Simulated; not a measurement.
# CaGaSnH (P3m1) in the unnamed code: convergence with k mesh

Aim: find how far k mesh must go before the results for CaGaSnH settle, at PBEsol. This setting moves, with any that are tied to it; all else stays.

All numbers are computed with the unnamed code; they aren't measurements. Logs are shortened: lines on timing, memory, paths and dates and some standing lists are left out, and cuts for length are marked.

### 1 The crystal as given

It takes space group P3m1 (No. 156, trigonal). Conventional cell: a = 4.385 Å, b = 4.385 Å, c = 4.968 Å, α = 90.00°, β = 90.00°, γ = 120.00°. Around Sn (site symmetry 3m) lie 3 Ga at 2.67 Å. Ga (site symmetry 3m) is surrounded by 1 H at 1.73 Å. Around Ca (site symmetry 3m) lie 3 H at 2.54 Å. H (site symmetry 3m) has 1 Ga at 1.73 Å as nearest neighbours.

### 2 With k mesh 2 × 2 × 2

The input, input.yaml:

```yaml
crystal:
  lattice:
    - [4.3852, 0.0, 0.0]
    - [-2.1926, 3.7976946007, 0.0]
    - [0.0, 0.0, 4.9679]
  atoms:
    - { symbol: Sn, position: [0.6666666667, 0.3333333333, 0.4465] }
    - { symbol: Ga, position: [0.0, 0.0, 0.6164] }
    - { symbol: Ca, position: [0.3333333333, 0.6666666667, 0.0] }
    - { symbol: H, position: [0.0, 0.0, 0.964] }
hamiltonian:
  xc: pbesol
  pseudopotentials: { kind: paw, source: jth, xc_functional: pbe }
kpoints:
  mp_grid: { grid: [2, 2, 2] }
scf:
  occupations: { method: fermi_dirac, width: 0.05 }
output:
  forces: true
  stress: true
  eigenvalues: true
```

Potentials or basis: JTH PAW.

Started as:

```sh
$ dft run input.yaml --threads 2 --pin off --max-ram 5632MiB --backend cpu --events-out ev --progress --plain --runs-dir out
```

Wall time 22 s (2 threads of Arm Neoverse V2, shared host); peak memory 3.4 GiB.

What came out:

| Item | Value |
| --- | --- |
| Free energy | -11491.3106 eV |
| Pressure | -1.0 GPa |
| Largest force | 0.495 eV/Å |

### 3 With k mesh 3 × 3 × 2

input.yaml: that of step 2 with these lines changed.

```diff
@@ -14,3 +14,3 @@
 kpoints:
-  mp_grid: { grid: [2, 2, 2] }
+  mp_grid: { grid: [3, 3, 2] }
 scf:
```

Potentials or basis: JTH PAW.

Started as:

```sh
$ dft run input.yaml --threads 2 --pin off --max-ram 5632MiB --backend cpu --events-out ev --progress --plain --runs-dir out
```

Run time: 38 s. Hardware: 2 threads of Arm Neoverse V2, shared host; peak memory 3.2 GiB.

What came out:

```
Free energy   : -11492.3322 eV
Pressure      : -2.1 GPa
Largest force : 0.116 eV/Å
```

### 4 With k mesh 4 × 4 × 3

input.yaml: that of step 3 with these lines changed.

```diff
@@ -14,3 +14,3 @@
 kpoints:
-  mp_grid: { grid: [3, 3, 2] }
+  mp_grid: { grid: [4, 4, 3] }
 scf:
```

Started as:

```sh
$ dft run input.yaml --threads 2 --pin off --max-ram 5632MiB --backend cpu --events-out ev --progress --plain --runs-dir out
```

Wall time 47 s (2 threads of Arm Neoverse V2, shared host); peak memory 3.4 GiB.

What came out:

- Free energy: -11492.6329 eV
- Pressure: -2.3 GPa
- Largest force: 0.059 eV/Å
- Band gap on the k mesh: 0.63 eV, indirect (least direct gap 1.32 eV)

### 5 With k mesh 5 × 5 × 4

input.yaml: that of step 4 with these lines changed.

```diff
@@ -14,3 +14,3 @@
 kpoints:
-  mp_grid: { grid: [4, 4, 3] }
+  mp_grid: { grid: [5, 5, 4] }
 scf:
```

Started as:

```sh
$ dft run input.yaml --threads 2 --pin off --max-ram 5632MiB --backend cpu --events-out ev --progress --plain --runs-dir out
```

Wall time 79 s (2 threads of Arm Neoverse V2, shared host); peak memory 4 GiB.

What came out:

* Free energy: -11492.6812 eV
* Pressure: -2.3 GPa
* Largest force: 0.078 eV/Å
* Band gap on the k mesh: 0.27 eV, indirect (least direct gap 0.68 eV)

### 6 With k mesh 6 × 6 × 5

input.yaml: that of step 5 with these lines changed.

```diff
@@ -14,3 +14,3 @@
 kpoints:
-  mp_grid: { grid: [5, 5, 4] }
+  mp_grid: { grid: [6, 6, 5] }
 scf:
```

Potentials or basis: JTH PAW.

Started as:

```sh
$ dft run input.yaml --threads 2 --pin off --max-ram 5632MiB --backend cpu --events-out ev --progress --plain --runs-dir out
```

Wall time 2.1 min (2 threads of Arm Neoverse V2, shared host); peak memory 4.2 GiB.

It converged, with:

* Free energy: -11492.7049 eV
* Pressure: -2.3 GPa
* Largest force: 0.083 eV/Å
* Band gap on the k mesh: 0.31 eV, indirect (least direct gap 1.00 eV)

### 7 With k mesh 8 × 8 × 6

input.yaml: that of step 6 with these lines changed.

```diff
@@ -14,3 +14,3 @@
 kpoints:
-  mp_grid: { grid: [6, 6, 5] }
+  mp_grid: { grid: [8, 8, 6] }
 scf:
```

Potentials or basis: JTH PAW.

Started as:

```sh
$ dft run input.yaml --threads 2 --pin off --max-ram 5632MiB --backend cpu --events-out ev --progress --plain --runs-dir out
```

What it wrote:

```text
Warning: the checks of this Sn dataset prove no rule for summing its radial tables, as where they were carried onto another mesh than they were made on, and Gregory's rule is taken, under which a leading mesh point left out moves its sums only by what lay on the interval it spanned. That does not make them correct, and they differ from Quantum ESPRESSO's on this file; a re-export a fraction of a mesh step off can move them. hamiltonian.pseudopotentials.radial_quadrature: simpson_from_first_knot sums it by `pw.x`'s rule; on a PAW file no value gives `pw.x`'s numbers. What more to know: hamiltonian.pseudopotentials.radial_quadrature, in the input reference
Warning: the checks of this Ga dataset prove no rule for summing its radial tables, as where they were carried onto another mesh than they were made on, and Gregory's rule is taken, under which a leading mesh point left out moves its sums only by what lay on the interval it spanned. That does not make them correct, and they differ from Quantum ESPRESSO's on this file; a re-export a fraction of a mesh step off can move them. hamiltonian.pseudopotentials.radial_quadrature: simpson_from_first_knot sums it by `pw.x`'s rule; on a PAW file no value gives `pw.x`'s numbers. What more to know: hamiltonian.pseudopotentials.radial_quadrature, in the input reference
Warning: the checks of this Ca dataset prove no rule for summing its radial tables, as where they were carried onto another mesh than they were made on, and Gregory's rule is taken, under which a leading mesh point left out moves its sums only by what lay on the interval it spanned. That does not make them correct, and they differ from Quantum ESPRESSO's on this file; a re-export a fraction of a mesh step off can move them. hamiltonian.pseudopotentials.radial_quadrature: simpson_from_first_knot sums it by `pw.x`'s rule; on a PAW file no value gives `pw.x`'s numbers. What more to know: hamiltonian.pseudopotentials.radial_quadrature, in the input reference
Warning: the checks of this H dataset prove no rule for summing its radial tables, as where they were carried onto another mesh than they were made on, and Gregory's rule is taken, under which a leading mesh point left out moves its sums only by what lay on the interval it spanned. That does not make them correct, and they differ from Quantum ESPRESSO's on this file; a re-export a fraction of a mesh step off can move them. hamiltonian.pseudopotentials.radial_quadrature: simpson_from_first_knot sums it by `pw.x`'s rule; on a PAW file no value gives `pw.x`'s numbers. What more to know: hamiltonian.pseudopotentials.radial_quadrature, in the input reference
Warning: RAYON_NUM_THREADS=2 ignored (pool sized by the plan → 2); use --threads N
Engine: dft, aarch64-unknown-linux-gnu
Pseudopotentials: kind: paw
Pseudopotential: Sn, paw, valence charge 14, recommended cutoff 6600 eV (normal), Sn.paw
Pseudopotential: Ga, paw, valence charge 13, recommended cutoff 3600 eV (normal), Ga.paw
Pseudopotential: Ca, paw, valence charge 10, recommended cutoff 870 eV (normal), Ca.paw
Pseudopotential: H, paw, valence charge 1, recommended cutoff 630 eV (normal), H.paw
Functional definition: PBEsol
  exchange = pbesol_x
  correlation = pbesol_c
Crystal: 4 atoms, lattice volume = 82.734 Å³
Basis set: ecut = 6600 eV, 100535 PW (Γ), exchange–correlation on 240×240×270 points (8 copies of the dense FFT grid, shifted against one another)
Bands: 23, of which v1, the nominal top of the filled ones, is band 19 counted from 1 (18 counted from 0)
Symmetry: 6 space group operations
Space group: P3m1 (ITA 156), of the structure as read, at distance tolerance 4.4e-5 Å
k-points: 50 of 384 (time reversal used)
Non-local potential: Sn, projectors of the file, l = 0: 2, l = 1: 2, l = 2: 2
Non-local potential: Ga, projectors of the file, l = 0: 2, l = 1: 2, l = 2: 2
Non-local potential: Ca, projectors of the file, l = 0: 2, l = 1: 2, l = 2: 2
Non-local potential: H, projectors of the file, l = 0: 2, l = 1: 1
PAW form: soft (Blöchl's): semilocal exchange-correlation on the pseudo side does not see the compensation charge
PAW frozen core: Sn, regenerated for the run's functional, and the local potential with it (the file was generated under x = pbe(κ = 0.804, μ = 0.2195149727645171), c = pbe(β = 0.06672455060314922))
PAW frozen core: Ga, regenerated for the run's functional, and the local potential with it (the file was generated under x = pbe(κ = 0.804, μ = 0.2195149727645171), c = pbe(β = 0.06672455060314922))
PAW frozen core: Ca, regenerated for the run's functional, and the local potential with it (the file was generated under x = pbe(κ = 0.804, μ = 0.2195149727645171), c = pbe(β = 0.06672455060314922))
PAW one-centre angular grid: Sn, 590 points (default); XC on 96 Gauss nodes
PAW one-centre angular grid: Ga, 590 points (default); XC on 64 Gauss nodes
[... 14 lines left out ...]
SCF iter   7: F=—  HF=-11492.719115 eV  |F-HF|=—  |Δ(HF+E_count)|=   2.47e-5  Δρ=4.13e-5  dr2=2.42e-6  ethr=8.12e-8  ⟨swp⟩=2.0  Hψ=2053  notcnv=0
SCF iter   8: F=-11492.719115 eV  HF=-11492.719115 eV  |F-HF|=7.26e-9  |Δ(HF+E_count)|=   1.65e-7  Δρ=8.61e-6  dr2=7.17e-8  ethr=2.63e-10  ⟨swp⟩=4.0  Hψ=6172  notcnv=0
SCF 1 converged in 8 iterations: F = -11492.719115 eV  dr2 = 7.17e-8
SCF converged after 8 iterations
Free energy (F): -11492.719115 eV
Harris-Foulkes:  -11492.719115 eV  (|F-HF|=7.26e-9)
Internal energy: -11492.718359 eV  (E = F + TS)
E sigma→0 (E₀):  -11492.718737 eV
Entropy (-TS):   -0.000756 eV (-0.189 meV/atom)
Fermi energy:    8.654719 eV
--- Per-component energies (eV) ---
  E_band       = -303.732720
  E_kinetic    = 747.032511
  E_local      = -4593.713665  (includes V_loc(G=0)·N_el)
  E_nonlocal   = 1013.800799
  E_hartree    = 1710.413401
  E_xc         = -361.301664
  E_vxc        = -352.476906  (∫ρ·V_xc dr)
  E_paw        = -6932.707078  (= ΣΔE_a)
  E_vpaw       = -539.193231  (= ΣTr[D̂ρ^β])
  E_aug_tail   = -0.000002  (compensation charges beyond the density's cutoff)
  E_ewald      = -3077.508634
  E_core_change = 1.265973  (= ΣΔE_core)
  E_smearing   = -0.000756  (= −TS)
  E_closure    = 0.000000  (closes the sum)
  Σ components = -11492.719115   (vs F -11492.719115, Δ=0.00e0)
--- Forces (eV/Å), atoms counted from 1 ---
  atom   1  Sn    -0.00000000    -0.00000000     0.08537600
  atom   2  Ga     0.00000000     0.00000000    -0.05179794
  atom   3  Ca     0.00000000     0.00000000    -0.03033805
  atom   4  H     -0.00000000    -0.00000000    -0.00322648
  max |Σ_I F_I| component: 1.35e-5 eV/Å
--- Stress (GPa, compression-positive) ---
       -2.329690      -0.000000       0.000000
       -0.000000      -2.329690       0.000000
        0.000000       0.000000      -2.089971
  P = ⅓ Tr σ = -2.2498 GPa (-22.498 kbar)
--- Band table (eV; the first three rows and the last of 50) ---
  k-point 0: bands = ["-33.1858", "-14.3075", "-14.2379", "-14.2379", "-12.6574", "-12.6574", "-12.5927", "-12.5927", "-12.5852", "-6.6822", "-6.6247", "-6.6247", "-6.5881", "-6.5881", "-1.7102", "3.5663", "6.1791", "7.8426", "7.8426", "9.3875", "11.1294", "11.1294", "11.2669"]
  k-point 1: bands = ["-33.1857", "-14.3098", "-14.2379", "-14.2379", "-12.6576", "-12.6576", "-12.5925", "-12.5925", "-12.5847", "-6.6806", "-6.6249", "-6.6249", "-6.5881", "-6.5881", "-1.5962", "2.9771", "6.7408", "7.9703", "7.9703", "9.5628", "10.5512", "10.5512", "11.4174"]
  k-point 2: bands = ["-33.1856", "-14.3142", "-14.2378", "-14.2378", "-12.6580", "-12.6580", "-12.5921", "-12.5921", "-12.5835", "-6.6774", "-6.6253", "-6.6253", "-6.5883", "-6.5883", "-1.3214", "2.0722", "7.6431", "8.3097", "8.3097", "9.6328", "9.9540", "9.9540", "10.8782"]
  k-point 49: bands = ["-33.1832", "-14.3098", "-14.2733", "-14.2590", "-12.6560", "-12.6503", "-12.5946", "-12.5905", "-12.5746", "-6.6576", "-6.6413", "-6.6181", "-6.5924", "-6.5834", "0.9196", "1.5431", "3.8427", "5.3186", "6.3574", "9.5106", "11.2163", "11.6077", "11.6594"]
```

Wall time 4.6 min (2 threads of Arm Neoverse V2, shared host); peak memory 4.7 GiB.

What came out:

* Free energy: -11492.7191 eV
* Pressure: -2.2 GPa
* Largest force: 0.085 eV/Å
* Band gap on the k mesh: 0.24 eV, indirect (least direct gap 0.69 eV)

### 8 Summary

| k mesh | energy less the tightest run, at zero smearing (meV/atom) | pressure (GPa) | largest force (eV/Å) | SCF cycles | CPU time (s) | peak memory (GiB) |
| --- | --- | --- | --- | --- | --- | --- |
| 2 × 2 × 2 | 353.33 | -0.97 | 0.495 | 9 | 41 | 3.4 |
| 3 × 3 × 2 | 97.66 | -2.13 | 0.116 | 10 | 73 | 3.2 |
| 4 × 4 × 3 | 21.50 | -2.29 | 0.059 | 8 | 92 | 3.4 |
| 5 × 5 × 4 | 9.61 | -2.30 | 0.078 | 8 | 160 | 4 |
| 6 × 6 × 5 | 3.57 | -2.28 | 0.083 | 8 | 250 | 4.2 |
| 8 × 8 × 6 | 0.00 | -2.25 | 0.085 | 8 | 500 | 4.7 |

Against the tightest run, the pressure stays within 0.1 GPa from 4 × 4 × 3 on; the largest force stays within 0.005 eV/Å from 6 × 6 × 5 on. Not settled before the last step: the energy (to 1 meV/atom). Meshes of other sizes hit other points, so gaps and Fermi surfaces needn't settle smoothly. The tightest run that finished is the yardstick and may itself not be fully converged.

Caveats: spin-orbit coupling is left out, which moves the levels of the heavy elements.
